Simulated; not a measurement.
**C₂H₈AlIn: a spread of methods and bases**

Aim: run C₂H₈AlIn under a spread of inputs, and see what each costs and gives.

Computed with an electronic-structure code, Gaussian basis. Level: the settings change from run to run.

**1. The molecule**

The structure was relaxed beforehand with PBE0-D4 in a triple-zeta def2 set. In takes a core potential in def2 sets; no spin-orbit term is included.

SMILES `[CH3][Al]([CH3])[InH2]`, 12 atoms, charge 0, spin multiplicity 1.

Atoms are counted from 1 here; the program's logs count them from 0.

Bond lengths: C1–Al2 1.961 Å, C1–H5 1.092 Å, C1–H6 1.097 Å, C1–H7 1.095 Å, Al2–C3 1.962 Å, Al2–In4 2.675 Å, C3–H8 1.092 Å, C3–H9 1.095 Å, C3–H10 1.097 Å, In4–H11 1.743 Å, In4–H12 1.743 Å. Angles: Al2–C1–H5 114.0°, Al2–C1–H6 109.2°, Al2–C1–H7 111.4°, H5–C1–H6 107.0°, H5–C1–H7 108.3°, H6–C1–H7 106.6°, C1–Al2–C3 117.9°, C1–Al2–In4 121.0°, C3–Al2–In4 121.1°, Al2–C3–H8 114.2°, Al2–C3–H9 111.3°, Al2–C3–H10 109.2°, H8–C3–H9 108.3°, H8–C3–H10 107.0°, H9–C3–H10 106.5°, Al2–In4–H11 124.2°, Al2–In4–H12 124.2°, H11–In4–H12 111.6°.

**2. B2PLYP/ANO-RCC-VTZP**

This run has charge +1, multiplicity 2, a grid of angular degree 23.

in.yaml

```yaml
crystal:
  periodic: [false, false, false]
  atoms:
    - {symbol: C, position_ang: [-0.493397, 1.884400, -0.385911]}
    - {symbol: Al, position_ang: [0.023798, 0.036068, 0.018430]}
    - {symbol: C, position_ang: [1.503009, -0.250029, 1.274452]}
    - {symbol: In, position_ang: [-1.252770, -2.029092, -1.103720]}
    - {symbol: H, position_ang: [-1.041089, 1.997892, -1.324180]}
    - {symbol: H, position_ang: [-1.145386, 2.259249, 0.413181]}
    - {symbol: H, position_ang: [0.377874, 2.546530, -0.414342]}
    - {symbol: H, position_ang: [1.528873, -1.249359, 1.714524]}
    - {symbol: H, position_ang: [1.482364, 0.482601, 2.087727]}
    - {symbol: H, position_ang: [2.455029, -0.105430, 0.748428]}
    - {symbol: H, position_ang: [-0.770098, -2.782513, -2.599445]}
    - {symbol: H, position_ang: [-2.668189, -2.790328, -0.429144]}
basis:
  gaussian: {orbitals: ANO-RCC-VTZP, final_grid: {core_spheres: 8, valence_spheres: 7, degree: 23}}
total_charge: 1
magnetization: {spin_polarized: true, initial_magnetization: 1}
hamiltonian: {xc: {name: B2PLYP}}
output: {forces: true}
```

On the command line:

```console
> dft run in.yaml --threads 4 --pin off --events-out ev --progress --plain --max-ram 10444MiB
```

The log of the run:

```text
Functional definition: B2PLYP
  name "B2PLYP"
  cite "Grimme, J. Chem. Phys. 124, 034108 (2006) doi:10.1063/1.2148954"
  cite "Becke, Phys. Rev. A 38, 3098 (1988) doi:10.1103/PhysRevA.38.3098"
  cite "Lee, Yang & Parr, Phys. Rev. B 37, 785 (1988) doi:10.1103/PhysRevB.37.785"
  parameter a = 0.53
  parameter c = 0.27
  exchange = (1 - a)*b88_x + a*exact_x
  correlation = (1 - c)*lyp_c + c*(mp2_os + mp2_ss)
1766 factors; integrals over basis functions are off by at most 1.2e-3 eV
mean field evaluation 1: about -168792.5436 eV, gradient 5.4e1 eV
mean field evaluation 2: about -168792.5798 eV, gradient 5.4e1 eV
mean field evaluation 4: about -168805.6449 eV, gradient 1.1e1 eV
mean field evaluation 8: about -168806.4580 eV, gradient 4.2e-1 eV
mean field evaluation 16: about -168806.4616 eV, gradient 2.3e-3 eV
mean field evaluation 32: about -168806.4607 eV, gradient 1.4e-1 eV
mean field evaluation 64: about -168781.4633 eV, gradient 2.3e1 eV
mean field -168806.46159743 eV, -6203.5230425763 hartree, gradient 8.6e-6 eV, S^2 0.762362; 5 other end points of the search recorded, 0 dependent functions left out
25 core orbitals not correlated: weight in the atoms' cores, before any rotation towards them, 1.000 or more for the frozen orbitals, at most 0.000 for the correlated occupied ones
reference -168806.46184895 eV, -6203.5230518194 hartree; 16, 15 occupied and 233, 234 virtual orbitals, 1766 factors
second order -29.67143158 eV of doubles, -0.00000000 eV of singles
the calculation of the forces begins
Total energy: -168814.47313547 eV, -6203.8174611690 hartree
Relativity: scalar
Atom 0 at    -0.493397     1.884400    -0.385911 Å, force    -0.758090     0.017159    -0.506740 eV/Å
Atom 1 at     0.023798     0.036068     0.018430 Å, force     1.210791     1.961230     1.069726 eV/Å
Atom 2 at     1.503009    -0.250029     1.274452 Å, force     0.223471    -0.874474     0.041324 eV/Å
Atom 3 at    -1.252770    -2.029092    -1.103720 Å, force    -1.070781    -1.736902    -0.940555 eV/Å
Atom 4 at    -1.041089     1.997892    -1.324180 Å, force     0.053949     0.116409     0.109641 eV/Å
Atom 5 at    -1.145386     2.259249     0.413181 Å, force     0.032822    -0.226315    -0.034228 eV/Å
Atom 6 at     0.377874     2.546530    -0.414342 Å, force     0.154248    -0.390432    -0.004476 eV/Å
Atom 7 at     1.528873    -1.249359     1.714524 Å, force     0.098149     0.135021     0.029116 eV/Å
Atom 8 at     1.482364     0.482601     2.087727 Å, force    -0.370110     0.028945    -0.187751 eV/Å
Atom 9 at     2.455029    -0.105430     0.748428 Å, force    -0.198892    -0.044333    -0.123858 eV/Å
Atom 10 at    -0.770098    -2.782513    -2.599445 Å, force     0.398286     0.506335     0.176147 eV/Å
Atom 11 at    -2.668189    -2.790328    -0.429144 Å, force     0.226157     0.507356     0.371655 eV/Å
Dipole moment:     0.243288     0.393796     0.213306 e Å
```

It took 34 s on 4 threads of AMD EPYC 9R45, shared host; peak memory 1.8 GiB.

Largest force 2.541 eV/Å, ⟨S²⟩ 0.762.

**3. PBE-QIDH/STO-3G**

Changes to in.yaml since step 2:

```diff
@@ -16,6 +16,4 @@
 basis:
-  gaussian: {orbitals: ANO-RCC-VTZP, final_grid: {core_spheres: 8, valence_spheres: 7, degree: 23}}
-total_charge: 1
-magnetization: {spin_polarized: true, initial_magnetization: 1}
-hamiltonian: {xc: {name: B2PLYP}}
+  gaussian: {orbitals: STO-3G}
+hamiltonian: {xc: {name: PBE-QIDH}}
 output: {forces: true}
```

The command is unchanged.

The log of the run:

```text
Functional definition: PBE-QIDH
  name "PBE-QIDH"
  cite "Brémond, Sancho-García, Pérez-Jiménez & Adamo, J. Chem. Phys. 141, 031101 (2014) doi:10.1063/1.4890314"
  cite "Perdew, Burke & Ernzerhof, Phys. Rev. Lett. 77, 3865 (1996) doi:10.1103/PhysRevLett.77.3865"
  parameter a = 3^(-1/3)
  parameter c = 1/3
  exchange = (1 - a)*pbe_x + a*exact_x
  correlation = (1 - c)*pbe_c + c*(mp2_os + mp2_ss)
700 factors; integrals over basis functions are off by at most 8.1e-5 eV
mean field evaluation 1: about -163360.3997 eV, gradient 1.6e1 eV
mean field evaluation 2: about -163360.3923 eV, gradient 1.6e1 eV
mean field evaluation 4: about -163361.6089 eV, gradient 1.3e0 eV
mean field evaluation 8: about -163361.6137 eV, gradient 3.3e-3 eV
mean field -163361.61372521 eV, -6003.4285739226 hartree, gradient 1.5e-6 eV, S^2 0.000000; 0 other end points of the search recorded, 0 dependent functions left out
25 core orbitals not correlated: weight in the atoms' cores, before any rotation towards them, 0.999 or more for the frozen orbitals, at most 0.000 for the correlated occupied ones
reference -163361.61373425 eV, -6003.4285742548 hartree; 16, 16 occupied and 13, 13 virtual orbitals, 700 factors
second order -4.99464745 eV of doubles, -0.00000000 eV of singles
the calculation of the forces begins
mean field evaluation 16: about -163361.6336 eV, gradient 1.6e-1 eV
Total energy: -163363.27861673 eV, -6003.4897575575 hartree
Atom 0 at    -0.493397     1.884400    -0.385911 Å, force     0.361272    -0.938902     0.552896 eV/Å
Atom 1 at     0.023798     0.036068     0.018430 Å, force    -0.288992    -0.462019    -0.243237 eV/Å
Atom 2 at     1.503009    -0.250029     1.274452 Å, force    -0.667968     0.461818    -0.817791 eV/Å
Atom 3 at    -1.252770    -2.029092    -1.103720 Å, force    -0.449803    -0.741325    -0.398736 eV/Å
Atom 4 at    -1.041089     1.997892    -1.324180 Å, force     0.079990    -0.010853     0.028651 eV/Å
Atom 5 at    -1.145386     2.259249     0.413181 Å, force     0.079048     0.010807    -0.154005 eV/Å
Atom 6 at     0.377874     2.546530    -0.414342 Å, force    -0.136078    -0.007916    -0.072228 eV/Å
Atom 7 at     1.528873    -1.249359     1.714524 Å, force    -0.042632     0.070634     0.003240 eV/Å
Atom 8 at     1.482364     0.482601     2.087727 Å, force     0.040596    -0.148103    -0.017851 eV/Å
Atom 9 at     2.455029    -0.105430     0.748428 Å, force    -0.091385    -0.049782     0.137225 eV/Å
Atom 10 at    -0.770098    -2.782513    -2.599445 Å, force    -0.471519     0.903060     1.667209 eV/Å
Atom 11 at    -2.668189    -2.790328    -0.429144 Å, force     1.587472     0.912580    -0.685372 eV/Å
Dipole moment:     0.068754     0.111972     0.059488 e Å
```

It took 0.85 s on 4 threads of AMD EPYC 9R45, shared host.

Largest force 1.955 eV/Å, dipole 0.69 D.

**4. SVWN5/def2-TZVP**

Changes to in.yaml since step 3:

```diff
@@ -16,4 +16,3 @@
 basis:
-  gaussian: {orbitals: STO-3G}
-hamiltonian: {xc: {name: PBE-QIDH}}
-output: {forces: true}
+  gaussian: {orbitals: def2-TZVP}
+hamiltonian: {xc: {name: SVWN5}}
```

Launched as before.

The log of the run:

```text
Functional definition: SVWN5
  name "SVWN5"
  cite "Dirac, Proc. Camb. Phil. Soc. 26, 376 (1930) doi:10.1017/S0305004100016108"
  cite "Slater, Phys. Rev. 81, 385 (1951) doi:10.1103/PhysRev.81.385"
  cite "Vosko, Wilk & Nusair, Can. J. Phys. 58, 1200 (1980) doi:10.1139/p80-159"
  exchange = slater_x
  correlation = vwn5_c
1359 factors; their error is unknown
mean field evaluation 1: about -13896.5854 eV, gradient 9.6e1 eV
mean field evaluation 2: about -13823.3687 eV, gradient 1.5e2 eV
mean field evaluation 4: about -13916.1611 eV, gradient 2.1e1 eV
mean field evaluation 8: about -13917.6282 eV, gradient 1.5e-1 eV
mean field evaluation 16: about -13917.6049 eV, gradient 2.7e-4 eV
mean field -13917.60492326 eV, -511.4625472383 hartree, gradient 6.8e-5 eV, S^2 0.000000; 0 other end points of the search recorded, 0 dependent functions left out
reference -13917.60498612 eV, -511.4625495485 hartree; 27, 27 occupied and 170, 170 virtual orbitals, 1359 factors
Total energy: -13917.60498612 eV, -511.4625495485 hartree
```

Run time: 0.55 s. Hardware: 4 threads of AMD EPYC 9R45, shared host; peak memory 0.25 GiB.

**5. LC-wPBE/def2-SVPD**

Options: multiplicity 3, restricted open-shell orbitals.

Changes to in.yaml since step 4:

```diff
@@ -16,3 +16,4 @@
 basis:
-  gaussian: {orbitals: def2-TZVP}
-hamiltonian: {xc: {name: SVWN5}}
+  gaussian: {orbitals: def2-SVPD}
+magnetization: {spin_polarized: false, initial_magnetization: 2}
+hamiltonian: {xc: {name: LC-wPBE}}
```

Same command.

The log of the run:

```text
Functional definition: LC-wPBE
  name "LC-wPBE"
  cite "Vydrov & Scuseria, J. Chem. Phys. 125, 234109 (2006) doi:10.1063/1.2409292"
  cite "Heyd & Scuseria, J. Chem. Phys. 120, 7274 (2004) doi:10.1063/1.1668634"
  cite "Ernzerhof & Perdew, J. Chem. Phys. 109, 3313 (1998) doi:10.1063/1.476928"
  cite "Perdew, Burke & Ernzerhof, Phys. Rev. Lett. 77, 3865 (1996) doi:10.1103/PhysRevLett.77.3865"
  parent pbe
  parameter omega = 0.4/bohr
  exchange = pbe_x_sr(omega) + exact_x_lr(omega)
  correlation = pbe_c
1432 factors; their error is unknown
742 factors; integrals over basis functions are off by at most 1.9e-5 eV
mean field evaluation 1: about -13961.4141 eV, gradient 3.9e1 eV
mean field evaluation 2: about -13963.4965 eV, gradient 2.8e1 eV
mean field evaluation 4: about -13965.7323 eV, gradient 8.2e-1 eV
mean field evaluation 8: about -13965.6820 eV, gradient 1.8e-1 eV
mean field evaluation 16: about -13965.6821 eV, gradient 2.2e-4 eV
mean field evaluation 32: about -13965.3281 eV, gradient 3.6e0 eV
mean field -13965.68209766 eV, -513.2293508098 hartree, gradient 1.6e-5 eV, S^2 2.000000; 2 other end points of the search recorded, 0 dependent functions left out
reference -13965.68209768 eV, -513.2293508103 hartree; 28, 26 occupied and 132, 134 virtual orbitals, 1432 factors
Total energy: -13965.68209768 eV, -513.2293508103 hartree
```

It took 3.4 s on 4 threads of AMD EPYC 9R45, shared host; peak memory 0.71 GiB.

**6. rPW86-PBE/def2-TZVPP**

Options: atoms shaken by 0.03 Å, D3(BJ) with three-body dispersion, relativity set to none.

in.yaml

```yaml
crystal:
  periodic: [false, false, false]
  atoms:
    - {symbol: C, position_ang: [-0.434627, 1.890042, -0.387691]}
    - {symbol: Al, position_ang: [-0.026677, 0.021522, -0.005124]}
    - {symbol: C, position_ang: [1.488904, -0.274486, 1.271189]}
    - {symbol: In, position_ang: [-1.221112, -2.075368, -1.100942]}
    - {symbol: H, position_ang: [-1.110040, 2.004211, -1.340741]}
    - {symbol: H, position_ang: [-1.129668, 2.240993, 0.384441]}
    - {symbol: H, position_ang: [0.391632, 2.589759, -0.386539]}
    - {symbol: H, position_ang: [1.522915, -1.234369, 1.715154]}
    - {symbol: H, position_ang: [1.502809, 0.489571, 2.056683]}
    - {symbol: H, position_ang: [2.398804, -0.075821, 0.716166]}
    - {symbol: H, position_ang: [-0.785526, -2.773347, -2.645449]}
    - {symbol: H, position_ang: [-2.677897, -2.795215, -0.407161]}
basis:
  gaussian: {orbitals: def2-TZVPP}
hamiltonian: {xc: {name: rPW86-PBE}, dispersion: d3bjatm, pseudopotentials: {relativity: none}}
output: {forces: true}
```

Launched as before.

The log of the run:

```text
Functional definition: rPW86-PBE
  name "rPW86-PBE"
  cite "Murray, Lee & Langreth, J. Chem. Theory Comput. 5, 2754 (2009) doi:10.1021/ct900365q"
  cite "Perdew, Burke & Ernzerhof, Phys. Rev. Lett. 77, 3865 (1996) doi:10.1103/PhysRevLett.77.3865"
  parent pbe
  exchange = rpw86_x
  correlation = pbe_c
1489 factors; their error is unknown
mean field evaluation 1: about -13973.1322 eV, gradient 9.6e1 eV
mean field evaluation 2: about -13899.4879 eV, gradient 1.5e2 eV
mean field evaluation 4: about -13993.1313 eV, gradient 2.1e1 eV
mean field evaluation 8: about -13994.5818 eV, gradient 4.0e-1 eV
mean field evaluation 16: about -13994.5580 eV, gradient 1.2e-3 eV
mean field -13994.55800826 eV, -514.2905209513 hartree, gradient 3.4e-5 eV, S^2 0.000000; 0 other end points of the search recorded, 0 dependent functions left out
the calculation of the forces begins
reference -13994.55817171 eV, -514.2905269579 hartree; 27, 27 occupied and 239, 239 virtual orbitals, 1489 factors
Total energy: -13994.77422826 eV, -514.2984668899 hartree
Atom 0 at    -0.434627     1.890042    -0.387691 Å, force    -2.030566     0.072277    -1.546720 eV/Å
Atom 1 at    -0.026677     0.021522    -0.005124 Å, force     0.695985    -0.086185     0.450003 eV/Å
Atom 2 at     1.488904    -0.274486     1.271189 Å, force    -0.681896     1.302308    -0.474584 eV/Å
Atom 3 at    -1.221112    -2.075368    -1.100942 Å, force    -0.340530     0.072147    -0.069505 eV/Å
Atom 4 at    -1.110040     2.004211    -1.340741 Å, force     1.434131    -0.048650     1.296660 eV/Å
Atom 5 at    -1.129668     2.240993     0.384441 Å, force    -0.009455     0.024315     0.350934 eV/Å
Atom 6 at     0.391632     2.589759    -0.386539 Å, force     0.313941     0.182507    -0.238886 eV/Å
Atom 7 at     1.522915    -1.234369     1.715154 Å, force     0.185577    -1.131633     0.481527 eV/Å
Atom 8 at     1.502809     0.489571     2.056683 Å, force    -0.189282    -0.001369     0.150840 eV/Å
Atom 9 at     2.398804    -0.075821     0.716166 Å, force     0.507048    -0.184937    -0.328087 eV/Å
Atom 10 at    -0.785526    -2.773347    -2.645449 Å, force     0.046780    -0.122590    -0.048038 eV/Å
Atom 11 at    -2.677897    -2.795215    -0.407161 Å, force     0.068267    -0.078191    -0.024144 eV/Å
Dipole moment:     0.140291     0.254330     0.135485 e Å
```

Run time: 2.5 s. Hardware: 4 threads of AMD EPYC 9R45, shared host; peak memory 0.43 GiB.

Largest force 2.554 eV/Å, dipole 1.54 D.

**7. PBE-QIDH/def2-SVP**

in.yaml

```yaml
crystal:
  periodic: [false, false, false]
  atoms:
    - {symbol: C, position_ang: [-0.493397, 1.884400, -0.385911]}
    - {symbol: Al, position_ang: [0.023798, 0.036068, 0.018430]}
    - {symbol: C, position_ang: [1.503009, -0.250029, 1.274452]}
    - {symbol: In, position_ang: [-1.252770, -2.029092, -1.103720]}
    - {symbol: H, position_ang: [-1.041089, 1.997892, -1.324180]}
    - {symbol: H, position_ang: [-1.145386, 2.259249, 0.413181]}
    - {symbol: H, position_ang: [0.377874, 2.546530, -0.414342]}
    - {symbol: H, position_ang: [1.528873, -1.249359, 1.714524]}
    - {symbol: H, position_ang: [1.482364, 0.482601, 2.087727]}
    - {symbol: H, position_ang: [2.455029, -0.105430, 0.748428]}
    - {symbol: H, position_ang: [-0.770098, -2.782513, -2.599445]}
    - {symbol: H, position_ang: [-2.668189, -2.790328, -0.429144]}
basis:
  gaussian: {orbitals: def2-SVP}
hamiltonian: {xc: {name: PBE-QIDH}}
output: {forces: true}
```

The command is unchanged.

The log of the run:

```text
Functional definition: PBE-QIDH
  name "PBE-QIDH"
  cite "Brémond, Sancho-García, Pérez-Jiménez & Adamo, J. Chem. Phys. 141, 031101 (2014) doi:10.1063/1.4890314"
  cite "Perdew, Burke & Ernzerhof, Phys. Rev. Lett. 77, 3865 (1996) doi:10.1103/PhysRevLett.77.3865"
  parameter a = 3^(-1/3)
  parameter c = 1/3
  exchange = (1 - a)*pbe_x + a*exact_x
  correlation = (1 - c)*pbe_c + c*(mp2_os + mp2_ss)
1205 factors; integrals over basis functions are off by at most 1.5e-3 eV
mean field evaluation 1: about -13945.2622 eV, gradient 4.1e1 eV
mean field evaluation 2: about -13945.2652 eV, gradient 4.1e1 eV
mean field evaluation 4: about -13949.6565 eV, gradient 1.8e0 eV
mean field evaluation 8: about -13949.6725 eV, gradient 6.8e-2 eV
mean field evaluation 16: about -13949.6725 eV, gradient 2.0e-5 eV
mean field -13949.67248564 eV, -512.6410084197 hartree, gradient 1.3e-6 eV, S^2 0.000000; 0 other end points of the search recorded, 0 dependent functions left out
11 core orbitals not correlated: weight in the atoms' cores, before any rotation towards them, 1.000 or more for the frozen orbitals, at most 0.000 for the correlated occupied ones
reference -13949.67250218 eV, -512.6410090274 hartree; 16, 16 occupied and 85, 85 virtual orbitals, 1205 factors
second order -13.80152419 eV of doubles, -0.00000000 eV of singles
the calculation of the forces begins
Total energy: -13954.27301024 eV, -512.8100745804 hartree
Atom 0 at    -0.493397     1.884400    -0.385911 Å, force     0.047029    -0.124232     0.036414 eV/Å
Atom 1 at     0.023798     0.036068     0.018430 Å, force     0.000498     0.005446     0.007739 eV/Å
Atom 2 at     1.503009    -0.250029     1.274452 Å, force    -0.101618     0.034120    -0.087519 eV/Å
Atom 3 at    -1.252770    -2.029092    -1.103720 Å, force    -0.058716    -0.099761    -0.052665 eV/Å
Atom 4 at    -1.041089     1.997892    -1.324180 Å, force    -0.069491     0.026307    -0.120013 eV/Å
Atom 5 at    -1.145386     2.259249     0.413181 Å, force    -0.067746     0.048228     0.083386 eV/Å
Atom 6 at     0.377874     2.546530    -0.414342 Å, force     0.091704     0.086482    -0.000896 eV/Å
Atom 7 at     1.528873    -1.249359     1.714524 Å, force     0.010389    -0.125845     0.063000 eV/Å
Atom 8 at     1.482364     0.482601     2.087727 Å, force     0.009628     0.082578     0.094202 eV/Å
Atom 9 at     2.455029    -0.105430     0.748428 Å, force     0.109196     0.017202    -0.048445 eV/Å
Atom 10 at    -0.770098    -2.782513    -2.599445 Å, force     0.005240     0.024120     0.022306 eV/Å
Atom 11 at    -2.668189    -2.790328    -0.429144 Å, force     0.023888     0.025357     0.002490 eV/Å
Dipole moment:     0.164166     0.266410     0.143940 e Å
```

It took 1.8 s on 4 threads of AMD EPYC 9R45, shared host; peak memory 0.32 GiB.

Largest force 0.141 eV/Å, dipole 1.65 D.

**8. B2PLYP/def2-TZVPD**

Changes to in.yaml since step 7:

```diff
@@ -16,4 +16,3 @@
 basis:
-  gaussian: {orbitals: def2-SVP}
-hamiltonian: {xc: {name: PBE-QIDH}}
-output: {forces: true}
+  gaussian: {orbitals: def2-TZVPD}
+hamiltonian: {xc: {name: B2PLYP}}
```

Launched as before.

The log of the run:

```text
Functional definition: B2PLYP
  name "B2PLYP"
  cite "Grimme, J. Chem. Phys. 124, 034108 (2006) doi:10.1063/1.2148954"
  cite "Becke, Phys. Rev. A 38, 3098 (1988) doi:10.1103/PhysRevA.38.3098"
  cite "Lee, Yang & Parr, Phys. Rev. B 37, 785 (1988) doi:10.1103/PhysRevB.37.785"
  parameter a = 0.53
  parameter c = 0.27
  exchange = (1 - a)*b88_x + a*exact_x
  correlation = (1 - c)*lyp_c + c*(mp2_os + mp2_ss)
1848 factors; integrals over basis functions are off by at most 9.4e-4 eV
mean field evaluation 1: about -13950.2159 eV, gradient 5.9e1 eV
mean field evaluation 2: about -13950.3368 eV, gradient 5.9e1 eV
mean field evaluation 4: about -13958.3052 eV, gradient 3.0e0 eV
mean field evaluation 8: about -13958.3377 eV, gradient 2.5e-1 eV
mean field evaluation 16: about -13958.3379 eV, gradient 1.9e-4 eV
mean field -13958.33788233 eV, -512.9594558743 hartree, gradient 1.8e-6 eV, S^2 0.000000; 0 other end points of the search recorded, 0 dependent functions left out
11 core orbitals not correlated: weight in the atoms' cores, before any rotation towards them, 1.000 or more for the frozen orbitals, at most 0.000 for the correlated occupied ones
reference -13958.33811978 eV, -512.9594646004 hartree; 16, 16 occupied and 218, 218 virtual orbitals, 1848 factors
second order -23.51523743 eV of doubles, -0.00000000 eV of singles
Total energy: -13964.68723388 eV, -513.1927902402 hartree
```

Run time: 3.1 s. Hardware: 4 threads of AMD EPYC 9R45, shared host; peak memory 0.83 GiB.

(Continued in part 2 of 2.)
